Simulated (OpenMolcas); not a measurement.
**Eu³⁺ among point charges: CASSCF levels and susceptibility**

How does a field of 3 point charges split the states of Eu³⁺, and what χT follows?

Method: state-averaged CASSCF, spin-orbit coupling by RASSI with atomic mean-field integrals. Code: OpenMolcas 26.06.

## 1. What is computed

* Species: Eu³⁺ (europium, Z = 63, 60 electrons)
* Basis: ANO-RCC-VDZP [7s6p4d2f1g], 68 functions
* Scalar Hamiltonian: DKH2, point nucleus
* Inactive shells: 1s 2s 2p 3s 3p 3d 4s 4p 4d 5s 5p
* Active space: 6 electrons in 7 orbitals (4f)
* Some configurations of this space: 4f⁶
* Orbitals: optimised for the highest spin of each parity, averaged over all roots

The outer shells:

4f6
```
4f [↑ ][↑ ][↑ ][↑ ][↑ ][↑ ][  ]
```

The ion sits among 3 point charges of -0.5 e arranged as a planar triangle (D3h), 2.43 Å from the ion.

The work runs as a chain of OpenMolcas steps in one folder; each step below is one input file. Labels, J, g values, rates, χT and fits are worked out afterwards by a script from the matrices that RASSI stores.

## 2. GATEWAY and SEWARD: basis and integrals

File a.inp:

```
&GATEWAY
Coord
1

Eu 0.0 0.0 0.0
Basis=ANO-RCC-VDZP
Group=NoSym
NoMove
AngMom=0.0 0.0 0.0
AMFI
XField
3 Angstrom 0
2.430000 0.000000 0.000000 -0.500000
-1.215000 2.104442 0.000000 -0.500000
-1.215000 -2.104442 0.000000 -0.500000
&SEWARD
```

Command:

```
$ OMP_NUM_THREADS=1 MOLCAS_MEM=2252 MOLCAS_PROJECT=a pymolcas a.inp > a.log
```

Output:

```text
Basis set label: EU.ANO-RCC...7S6P4D2F1G.

      Electronic valence basis set:
      ------------------
      Associated Effective Charge  63.000000 au
      Associated Actual Charge     63.000000 au
      Nuclear Model: Point charge

      Shell  nPrim  nBasis  Cartesian Spherical Contaminant
         s      25       7        X
         p      22       6        X
         d      15       4                 X
         f      11       2                 X
         g       4       1                 X
                  Relativistic Douglas-Kroll-Hess integrals:
                    - DKH order of Hamiltonian: 2
                    - DKH order of Properties : 0
                  Atomic mean-field integrals
```

## 3. CASSCF: septets, 7 roots

File a.inp:

```
&RASSCF
FileOrb=start.orb
Symmetry=1
Spin=7
nActEl=6 0 0
Inactive=27
Ras2=7
CIRoot=7 7 1
SDav=7
CIMx=300
Iter=120 100
PrWF=0.3
OrbListing=Nothing
MaxOrb=0
>>> COPY $Project.JobIph JOB001
```

Command:

```
$ OMP_NUM_THREADS=1 MOLCAS_MEM=2252 MOLCAS_PROJECT=a pymolcas a.inp > a.log
```

start.orb holds the contracted functions of the basis, ordered by shell, or the orbitals of the step before.

Output:

```text
Wave function specifications:
      -----------------------------

      Number of closed shell electrons          54
      Number of electrons in active shells       6
      Max number of holes in RAS1 space          0
      Max nr of electrons in RAS3 space          0
      Number of inactive orbitals               27
      Number of active orbitals                  7
      Number of secondary orbitals              34
      Spin quantum number                      3.0
      State symmetry                             1
Orbital specifications:
      -----------------------

      Symmetry species                           1
                                                 a
      Frozen orbitals                            0
      Inactive orbitals                         27
      Active orbitals                            7
      RAS1 orbitals                              0
      RAS2 orbitals                              7
      RAS3 orbitals                              0
      Secondary orbitals                        34
      Deleted orbitals                           0
      Number of basis functions                 68
      Number of CSFs                             7
      Number of root(s) required                 7
      Iter CI   SX   CI       RASSCF       Energy    max ROT     max BLB   max BLB  Level Ln srch  Step   QN
          iter iter root      energy       change     param      element    value   shift minimum  type update
 Nr of preliminary CI iterations:   1
      Total energies have been shifted. Add               -10000.00 au
        1   1    7    0  -834.34678335    0.00E+00   9.38E-02   25  40 1 -2.98E-01*  0.00   0.00    SX    NO
        2   1    7    0  -834.45460577   -1.08E-01* -6.82E-02   19  48 1 -1.48E-01*  0.37   0.00    SX    NO
        3   1    7    0  -834.48907499   -3.45E-02*  4.22E-02   18  42 1  9.62E-02*  0.11   0.00    SX    NO
        4   1    7    0  -834.49725659   -8.18E-03*  3.09E-02   27  42 1  6.14E-02*  0.27   0.00    SX    NO
        5   1    7    0  -834.50257095   -5.31E-03*  1.16E-02   18  42 1  4.43E-02*  0.16   0.60    LS   YES
        6   1    6    0  -834.50694911   -4.38E-03* -6.84E-04   18  42 1  4.43E-03*  0.20   1.07    QN   YES
        7   1    5    0  -834.50696897   -1.99E-05*  7.12E-05   25  47 1  2.27E-04*  0.20   1.03    QN   YES
        8   1    4    0  -834.50696906   -9.16E-08* -4.28E-05   26  43 1 -9.06E-05   0.20   1.33    QN   YES
        9   1    4    0  -834.50696907   -1.21E-08* -2.22E-05   21  50 1 -1.51E-05   0.20   1.00    QN   YES
       10   1    4    0  -834.50696907   -5.60E-10   6.35E-06   34  35 1 -4.60E-06   0.20   0.88    QN   YES
      Convergence after 10 iterations
       11   1    4    0  -834.50696907   -6.73E-11   6.35E-06   25  37 1 -7.58E-07   0.20   0.88    QN   YES
      Natural orbitals and occupation numbers for root  1
      sym 1:   0.000000   1.000000   1.000000   1.000000   1.000000   1.000000   1.000000
      Natural orbitals and occupation numbers for root  2
      sym 1:  -0.000000   1.000000   1.000000   1.000000   1.000000   1.000000   1.000000
      Natural orbitals and occupation numbers for root  3
      sym 1:   1.000000   1.000000  -0.000000   1.000000   1.000000   1.000000   1.000000
::    RASSCF root number  1 Total energy: -10834.50844005
::    RASSCF root number  2 Total energy: -10834.50835407
::    RASSCF root number  3 Total energy: -10834.50686418
::    RASSCF root number  4 Total energy: -10834.50686418
::    RASSCF root number  5 Total energy: -10834.50616794
::    RASSCF root number  6 Total energy: -10834.50616794
::    RASSCF root number  7 Total energy: -10834.50592514
```

## 4. CASSCF: quintets, 140 roots

File a.inp:

```
&RASSCF
FileOrb=start.orb
Symmetry=1
Spin=5
nActEl=6 0 0
Inactive=27
Ras2=7
CIRoot=140 140 1
SDav=140
CIMx=300
Iter=120 100
PrWF=0.3
OrbListing=Nothing
MaxOrb=0
CIOnly
>>> COPY $Project.JobIph JOB002
```

Command:

```
$ OMP_NUM_THREADS=1 MOLCAS_MEM=2252 MOLCAS_PROJECT=a pymolcas a.inp > a.log
```

Output:

```text
Wave function specifications:
      -----------------------------

      Number of closed shell electrons          54
      Number of electrons in active shells       6
      Max number of holes in RAS1 space          0
      Max nr of electrons in RAS3 space          0
      Number of inactive orbitals               27
      Number of active orbitals                  7
      Number of secondary orbitals              34
      Spin quantum number                      2.0
      State symmetry                             1
Orbital specifications:
      -----------------------

      Symmetry species                           1
                                                 a
      Frozen orbitals                            0
      Inactive orbitals                         27
      Active orbitals                            7
      RAS1 orbitals                              0
      RAS2 orbitals                              7
      RAS3 orbitals                              0
      Secondary orbitals                        34
      Deleted orbitals                           0
      Number of basis functions                 68
      Number of CSFs                           140
      Number of root(s) required               140
      Iter CI   SX   CI       RASSCF       Energy    max ROT     max BLB   max BLB  Level Ln srch  Step   QN
          iter iter root      energy       change     param      element    value   shift minimum  type update
 Nr of preliminary CI iterations:   1
        1   1    0    0-10834.28370581    0.00E+00   0.00E+00   31  56 1 -1.74E-02*  0.00   0.00    SX    NO
      Natural orbitals and occupation numbers for root  1
      sym 1:   0.770908   0.907035   0.822838   0.924675   0.890936   0.906928   0.776680
      Natural orbitals and occupation numbers for root  2
      sym 1:   0.776688   0.906721   0.890935   0.924675   0.822838   0.907241   0.770902
      Natural orbitals and occupation numbers for root  3
      sym 1:   0.909335   0.784124   0.910582   0.772327   0.879749   0.818910   0.924973
::    RASSCF root number  1 Total energy: -10834.39664531
::    RASSCF root number  2 Total energy: -10834.39664531
::    RASSCF root number  3 Total energy: -10834.39628514
::    RASSCF root number  4 Total energy: -10834.39628514
::    RASSCF root number  5 Total energy: -10834.39611986
::    RASSCF root number  6 Total energy: -10834.38057758
::    RASSCF root number  7 Total energy: -10834.38057758
::    RASSCF root number  8 Total energy: -10834.38057326
::    RASSCF root number  9 Total energy: -10834.38057326
::    RASSCF root number 10 Total energy: -10834.38057212
::    RASSCF root number 11 Total energy: -10834.38054048
::    RASSCF root number 12 Total energy: -10834.38053779
::    RASSCF root number 13 Total energy: -10834.38053163
::    RASSCF root number 14 Total energy: -10834.38053163
::    RASSCF root number 15 Total energy: -10834.38052718
::    RASSCF root number 16 Total energy: -10834.38052007
::    RASSCF root number 17 Total energy: -10834.38052007
::    RASSCF root number 18 Total energy: -10834.38050762
::    RASSCF root number 19 Total energy: -10834.38040898
::    RASSCF root number 20 Total energy: -10834.38040898
::    RASSCF root number 21 Total energy: -10834.38016474
::    RASSCF root number 22 Total energy: -10834.38016474
::    RASSCF root number 23 Total energy: -10834.37535840
::    RASSCF root number 24 Total energy: -10834.37535840
::    RASSCF root number 25 Total energy: -10834.37482738
::    RASSCF root number 26 Total energy: -10834.37480621
::    RASSCF root number 27 Total energy: -10834.37447191
::    RASSCF root number 28 Total energy: -10834.37447191
::    RASSCF root number 29 Total energy: -10834.37430574
::    RASSCF root number 30 Total energy: -10834.37430574
```

CIOnly: the orbitals of an earlier block are kept, and only the CI is solved.

## 5. Reference wave functions, triplets, 162 roots

File a.inp:

```
&RASSCF
FileOrb=start.orb
Symmetry=1
Spin=3
nActEl=6 0 0
Inactive=27
Ras2=7
CIRoot=162 162 1
SDav=588
CIMx=300
Iter=120 100
PrWF=0.3
OrbListing=Nothing
MaxOrb=0
CIOnly
>>> COPY $Project.JobIph JOB003
```

Command:

```
$ OMP_NUM_THREADS=1 MOLCAS_MEM=2252 MOLCAS_PROJECT=a pymolcas a.inp > a.log
```

Output:

```text
Wave function specifications:
      -----------------------------

      Number of closed shell electrons          54
      Number of electrons in active shells       6
      Max number of holes in RAS1 space          0
      Max nr of electrons in RAS3 space          0
      Number of inactive orbitals               27
      Number of active orbitals                  7
      Number of secondary orbitals              34
      Spin quantum number                      1.0
      State symmetry                             1
Orbital specifications:
      -----------------------

      Symmetry species                           1
                                                 a
      Frozen orbitals                            0
      Inactive orbitals                         27
      Active orbitals                            7
      RAS1 orbitals                              0
      RAS2 orbitals                              7
      RAS3 orbitals                              0
      Secondary orbitals                        34
      Deleted orbitals                           0
      Number of basis functions                 68
      Number of CSFs                           588
      Number of root(s) required               162
      Iter CI   SX   CI       RASSCF       Energy    max ROT     max BLB   max BLB  Level Ln srch  Step   QN
          iter iter root      energy       change     param      element    value   shift minimum  type update
 Nr of preliminary CI iterations:   1
        1   1    0    0-10834.27616035    0.00E+00   0.00E+00   31  56 1 -1.88E-02*  0.00   0.00    SX    NO
      Natural orbitals and occupation numbers for root  1
      sym 1:   0.849997   0.857696   0.857696   0.861352   0.857694   0.857694   0.857873
      Natural orbitals and occupation numbers for root  2
      sym 1:   0.839476   0.857739   0.865970   0.869608   0.859713   0.858524   0.848971
      Natural orbitals and occupation numbers for root  3
      sym 1:   0.839404   0.859698   0.857751   0.869610   0.866035   0.858332   0.849169
::    RASSCF root number  1 Total energy: -10834.30302199
::    RASSCF root number  2 Total energy: -10834.30301064
::    RASSCF root number  3 Total energy: -10834.30301064
::    RASSCF root number  4 Total energy: -10834.29809611
::    RASSCF root number  5 Total energy: -10834.29808545
::    RASSCF root number  6 Total energy: -10834.29808545
::    RASSCF root number  7 Total energy: -10834.29805388
::    RASSCF root number  8 Total energy: -10834.29805388
::    RASSCF root number  9 Total energy: -10834.29801782
::    RASSCF root number 10 Total energy: -10834.29796379
::    RASSCF root number 11 Total energy: -10834.29790134
::    RASSCF root number 12 Total energy: -10834.29790134
::    RASSCF root number 13 Total energy: -10834.29779029
::    RASSCF root number 14 Total energy: -10834.29779029
::    RASSCF root number 15 Total energy: -10834.29764746
::    RASSCF root number 16 Total energy: -10834.29764580
::    RASSCF root number 17 Total energy: -10834.29747121
::    RASSCF root number 18 Total energy: -10834.29747121
::    RASSCF root number 19 Total energy: -10834.29726725
::    RASSCF root number 20 Total energy: -10834.29726725
::    RASSCF root number 21 Total energy: -10834.29704272
::    RASSCF root number 22 Total energy: -10834.29704271
::    RASSCF root number 23 Total energy: -10834.29681188
::    RASSCF root number 24 Total energy: -10834.29681188
::    RASSCF root number 25 Total energy: -10834.29659687
::    RASSCF root number 26 Total energy: -10834.29659687
::    RASSCF root number 27 Total energy: -10834.29326615
::    RASSCF root number 28 Total energy: -10834.29326378
::    RASSCF root number 29 Total energy: -10834.29326378
::    RASSCF root number 30 Total energy: -10834.29325233
```

CIOnly: the orbitals of an earlier block are kept, and only the CI is solved.

(Continued in part 2 of 2.)

Time and hardware: the OpenMolcas run behind this took 68 s on one thread of Arm Neoverse V1. The host was shared with other jobs, which can slow a run.
